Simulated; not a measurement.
# InSb: a line through an energy map

How does the energy of InSb (Fm-3m, No. 225; 2 atoms in the cell) vary with strain +e along z and -e/2 along x and y, at strain +e along x and -e along y = −3.7 %?

Computed with an electronic-structure code (DFT PBEsol, scalar-relativistic, plane waves, PAW, unless a step's input says otherwise).

1 further run of the same task is left out (set aside as unsound or not needed).

## Step 1: The system as given

It takes space group Fm-3m (No. 225, cubic). The conventional cell has a = 6.037 Å, b = 6.037 Å, c = 6.037 Å, α = 90.00°, β = 90.00°, γ = 90.00°. In (site symmetry m-3m) is surrounded by 6 Sb at 3.02 Å. Around Sb (site symmetry m-3m) lie 6 In at 3.02 Å.

As a file:

```
In Sb
1.0
     0.00000    3.01861    3.01861
     3.01861    0.00000    3.01861
     3.01861    3.01861    0.00000
In Sb
1 1
Direct
  0.00000 0.00000 0.00000
  0.50000 0.50000 0.50000
```

It goes back to an entry of the Materials Project, which need not be the stable form.

It is the result of an earlier relaxation at this level (volume 27.51 Å³/atom; gap on the mesh: none (metal)).

## Step 2: Plan of the line

The energy is mapped over two homogeneous strains (x along [1 0 0], y along [0 1 0], z along [0 0 1] of the conventional cell).

The axes are (1) strain +e along x and -e along y: 7 values from −11.0 %; (2) strain +e along z and -e/2 along x and y: 7 values from −15 to 15 %.

Nothing else is relaxed (symmetry fixes all fractional coordinates). Energies count from the relaxed crystal. Points are written as (first, second).

## Step 3: Grid point (−3.7 %, −15 %)

input.yaml

```yaml
crystal:
  lattice:
    - [0.0, 3.3557860497, 2.5658164453]
    - [3.1342202531, 0.0, 2.5658164453]
    - [3.1342202531, 3.3557860497, 0.0]
  atoms:
    - { symbol: In, position: [0.0, 0.0, 0.0] }
    - { symbol: Sb, position: [0.5, 0.5, 0.5] }
basis:
  ecutwfc: 420
kpoints:
  mp_grid: { grid: [14, 14, 14] }
hamiltonian:
  xc: pbesol
  pseudopotentials: { kind: paw, paw: { folder: soft_1 } }
scf:
  occupations: { method: gaussian, width: 0.15 }
output:
  forces: true
  stress: true
  eigenvalues: true
```

Launch:

```
> dft run input.yaml --threads 1 --pin off --max-ram 2048MiB --backend cpu --events-out ev --progress --plain --runs-dir out
```

What it wrote, shortened:

```text
Warning: <dir> the record states the generating functional pbe (its physics header spells it `PBE`), which answers neither for hamiltonian.xc's functional nor for the pbesol family's — results may be inconsistent (PPs are generated against a specific XC)
[...]
Warning: RAYON_NUM_THREADS=1 ignored (pool sized by the plan → 1); use --threads N
[...]
Pseudopotentials: kind: paw
Pseudopotential: In, paw, valence charge 13, recommended cutoff 420 eV (normal), <dir>
Pseudopotential: Sb, paw, valence charge 15, recommended cutoff 420 eV (normal), <dir>
Functional definition: PBEsol
[...]
Crystal: 2 atoms, lattice volume = 53.973 Å³
Basis set: ecut = 420 eV, 1077 PW (Γ), exchange–correlation on 60×60×64 points (8 copies of the dense FFT grid, shifted against one another)
Bands: 18, of which v1, the nominal top of the filled ones, is band 14 counted from 1 (13 counted from 0)
Symmetry: 8 space group operations
Space group: Fmmm (ITA 69), of the structure as read, at distance tolerance 3.8e-5 Å
k-points: 428 of 2744
[...]
SCF iter   1: F=—  HF=-11932.746478 eV  |F-HF|=—  |Δ(HF+E_count)|=         —  Δρ=1.89e-2  dr2=1.46e-1  ethr=3.10e-3  ⟨swp⟩=5.9  Hψ=40681  notcnv=0
[...]
SCF iter   8: F=-11932.714364 eV  HF=-11932.714364 eV  |F-HF|=6.82e-10  |Δ(HF+E_count)|=   2.98e-8  Δρ=2.67e-6  dr2=3.98e-9  ethr=3.57e-10  ⟨swp⟩=6.2  Hψ=33963  notcnv=0
[...]
SCF converged after 8 iterations
Free energy (F): -11932.714364 eV
[...]
E sigma→0 (E₀):  -11932.707596 eV
Entropy (-TS):   -0.013538 eV (-6.769 meV/atom)
Fermi energy:    10.332804 eV
[...]
--- Forces (eV/Å), atoms counted from 1 ---
  atom   1  In     0.00000000     0.00000000     0.00000000
  atom   2  Sb     0.00000000     0.00000000     0.00000000
[...]
--- Stress (GPa, compression-positive) ---
       -1.769956       0.000000       0.000000
        0.000000      -4.709616       0.000000
        0.000000       0.000000      35.986496
  P = ⅓ Tr σ = 9.8356 GPa (98.356 kbar)
--- Band table (eV; the first three rows and the last of 428) ---
  k-point 0: bands = ["-18.4752", "-18.3814", "-18.3620", "-18.2925", "-18.2799", "-4.6593", "-4.4073", "-4.3856", "-4.2929", "-4.2377", "-1.1742", "8.5736", "10.8423", "10.9171", "11.0986", "14.1188", "15.1548", "16.3123"]
[...]
```

It took 38 s on 1 thread of Arm Neoverse N1, shared host; peak memory 0.57 GiB.

On the map this point reads 456 meV/atom.

## Step 4: Point (−3.7 %, −10 %)

Changes to input.yaml since step 3:

```diff
@@ -2,5 +2,5 @@
   lattice:
-    - [0.0, 3.3557860497, 2.5658164453]
-    - [3.1342202531, 0.0, 2.5658164453]
-    - [3.1342202531, 3.3557860497, 0.0]
+    - [0.0, 3.2803208601, 2.7167468244]
+    - [3.0587550635, 0.0, 2.7167468244]
+    - [3.0587550635, 3.2803208601, 0.0]
   atoms:
```

Launch:

```
> dft run input.yaml --threads 1 --pin off --max-ram 2048MiB --backend cpu --events-out ev --progress --plain --runs-dir out
```

What it wrote, shortened:

```text
Warning: <dir> the record states the generating functional pbe (its physics header spells it `PBE`), which answers neither for hamiltonian.xc's functional nor for the pbesol family's — results may be inconsistent (PPs are generated against a specific XC)
[...]
Warning: RAYON_NUM_THREADS=1 ignored (pool sized by the plan → 1); use --threads N
[...]
Pseudopotentials: kind: paw
Pseudopotential: In, paw, valence charge 13, recommended cutoff 420 eV (normal), <dir>
Pseudopotential: Sb, paw, valence charge 15, recommended cutoff 420 eV (normal), <dir>
Functional definition: PBEsol
[...]
Crystal: 2 atoms, lattice volume = 54.518 Å³
Basis set: ecut = 420 eV, 1061 PW (Γ), exchange–correlation on 60×60×60 points (8 copies of the dense FFT grid, shifted against one another)
Bands: 18, of which v1, the nominal top of the filled ones, is band 14 counted from 1 (13 counted from 0)
Symmetry: 8 space group operations
Space group: Fmmm (ITA 69), of the structure as read, at distance tolerance 3.8e-5 Å
k-points: 428 of 2744
[...]
SCF iter   1: F=—  HF=-11933.305656 eV  |F-HF|=—  |Δ(HF+E_count)|=         —  Δρ=1.75e-2  dr2=1.31e-1  ethr=3.10e-3  ⟨swp⟩=5.8  Hψ=40894  notcnv=0
[...]
SCF iter   8: F=-11933.273938 eV  HF=-11933.273938 eV  |F-HF|=9.37e-10  |Δ(HF+E_count)|=   9.22e-9  Δρ=1.96e-6  dr2=2.70e-9  ethr=3.57e-10  ⟨swp⟩=5.9  Hψ=32532  notcnv=0
[...]
SCF converged after 8 iterations
Free energy (F): -11933.273938 eV
[...]
E sigma→0 (E₀):  -11933.266849 eV
Entropy (-TS):   -0.014179 eV (-7.089 meV/atom)
Fermi energy:    10.190153 eV
[...]
--- Forces (eV/Å), atoms counted from 1 ---
  atom   1  In     0.00000000     0.00000000     0.00000000
  atom   2  Sb     0.00000000    -0.00000000    -0.00000000
[...]
--- Stress (GPa, compression-positive) ---
       -1.017704       0.000000      -0.000000
        0.000000      -4.503375      -0.000000
       -0.000000      -0.000000      17.982940
  P = ⅓ Tr σ = 4.1540 GPa (41.540 kbar)
--- Band table (eV; the first three rows and the last of 428) ---
  k-point 0: bands = ["-18.5151", "-18.4692", "-18.4541", "-18.4272", "-18.4147", "-4.4634", "-4.3496", "-4.3267", "-4.3002", "-4.2506", "-1.2164", "8.9960", "10.3169", "10.4098", "10.8855", "14.3080", "15.8049", "16.0776"]
[...]
```

Run time: 38 s. Hardware: 1 thread of Arm Neoverse N1, shared host; peak memory 0.57 GiB.

That is 176 meV/atom from the zero.

## Step 5: The run at (−3.7 %, −5 %)

Changes to input.yaml since step 4:

```diff
@@ -2,5 +2,5 @@
   lattice:
-    - [0.0, 3.2803208601, 2.7167468244]
-    - [3.0587550635, 0.0, 2.7167468244]
-    - [3.0587550635, 3.2803208601, 0.0]
+    - [0.0, 3.2048556706, 2.8676772036]
+    - [2.983289874, 0.0, 2.8676772036]
+    - [2.983289874, 3.2048556706, 0.0]
   atoms:
@@ -21 +21,5 @@
   eigenvalues: true
+  write_density: true
+  write_potential: true
+  elf: true
+  volumetric_format: npy
```

Launch:

```
> dft run input.yaml --threads 1 --pin off --max-ram 2048MiB --backend cpu --events-out ev --progress --plain --runs-dir out
```

What it wrote, shortened:

```text
[...]
SCF converged after 7 iterations
Free energy (F): -11933.526737 eV
[...]
E sigma→0 (E₀):  -11933.519172 eV
Entropy (-TS):   -0.015130 eV (-7.565 meV/atom)
Fermi energy:    10.104242 eV
[...]
--- Forces (eV/Å), atoms counted from 1 ---
  atom   1  In     0.00000000     0.00000000     0.00000000
  atom   2  Sb     0.00000000     0.00000000    -0.00000000
[...]
--- Stress (GPa, compression-positive) ---
        1.146480       0.000000       0.000000
        0.000000      -3.905461       0.000000
        0.000000       0.000000       6.688405
  P = ⅓ Tr σ = 1.3098 GPa (13.098 kbar)
--- Band table (eV; the first three rows and the last of 428) ---
  k-point 0: bands = ["-18.5516", "-18.5298", "-18.5156", "-18.5148", "-18.5036", "-4.3626", "-4.3254", "-4.3218", "-4.2983", "-4.2758", "-1.2310", "9.4986", "9.9654", "10.0249", "10.6213", "14.7220", "16.0177", "16.4802"]
[...]
```

Run time: 50 s. Hardware: 1 thread of Arm Neoverse N1, shared host; peak memory 0.56 GiB.

The maps below are laid out on this run's own conventional cell (a, b, c = 5.735, 5.967, 6.410 Å).

Density in a lattice plane of the grid's cell (edges 5.74 and 6.41 Å, at 0.000 of the third edge), which holds In and Sb.

Values in e/Å³, 12 rows by 10 columns:
```
 4.55  1.52  0.25  0.30  1.44  5.32  1.45  0.30  0.25  1.51
 0.39  0.24  0.12  0.14  0.31  0.46  0.31  0.14  0.11  0.24
 0.19  0.14  0.08  0.08  0.14  0.19  0.14  0.08  0.08  0.14
 0.46  0.31  0.14  0.12  0.24  0.39  0.24  0.11  0.14  0.31
 5.32  1.44  0.30  0.25  1.52  4.55  1.51  0.25  0.30  1.45
15.16  4.28  0.42  0.37  3.94 10.75  3.94  0.37  0.42  4.28
 5.32  1.45  0.30  0.25  1.51  4.55  1.52  0.25  0.30  1.44
 0.46  0.31  0.14  0.11  0.24  0.39  0.24  0.12  0.14  0.31
 0.19  0.14  0.08  0.08  0.14  0.19  0.14  0.08  0.08  0.14
 0.39  0.24  0.11  0.14  0.31  0.46  0.31  0.14  0.12  0.24
 4.55  1.51  0.25  0.30  1.45  5.32  1.44  0.30  0.25  1.52
10.75  3.94  0.37  0.42  4.28 15.16  4.28  0.42  0.37  3.94
```
Columns run along the first of these edges and rows up along the second, over one cell in 10 and 12 even steps from the bottom left corner. Atoms in the plane (fractional): In at (0.00, 0.00), In at (0.50, 0.50), Sb at (0.00, 0.50), Sb at (0.50, 0.00).

ELF in the same plane.

Values, 12 rows by 10 columns:
```
0.10 0.24 0.29 0.53 0.32 0.14 0.32 0.53 0.29 0.24
0.24 0.23 0.24 0.41 0.51 0.48 0.51 0.41 0.24 0.23
0.46 0.37 0.17 0.17 0.37 0.46 0.38 0.17 0.17 0.38
0.48 0.51 0.41 0.24 0.23 0.24 0.23 0.24 0.41 0.51
0.14 0.32 0.53 0.29 0.24 0.10 0.24 0.29 0.53 0.32
0.11 0.15 0.52 0.28 0.11 0.01 0.11 0.28 0.52 0.15
0.14 0.32 0.53 0.29 0.24 0.10 0.24 0.29 0.53 0.32
0.48 0.51 0.41 0.24 0.23 0.24 0.23 0.24 0.41 0.51
0.46 0.38 0.17 0.17 0.38 0.46 0.37 0.17 0.17 0.37
0.24 0.23 0.24 0.41 0.51 0.48 0.51 0.41 0.24 0.23
0.10 0.24 0.29 0.53 0.32 0.14 0.32 0.53 0.29 0.24
0.01 0.11 0.28 0.52 0.15 0.11 0.15 0.52 0.28 0.11
```
Columns run along the first of these edges and rows up along the second, over one cell in 10 and 12 even steps from the bottom left corner. Atoms in the plane (fractional): In at (0.00, 0.00), In at (0.50, 0.50), Sb at (0.00, 0.50), Sb at (0.50, 0.00).

Both are smooth fields of the valence electrons: close to the nuclei they are not physical.

Outside the cores ELF peaks at 0.57 on the Sb–In line, 1.4 Å from Sb.

On the map this point reads 50 meV/atom.

(Part 1 of 2 ends here.)
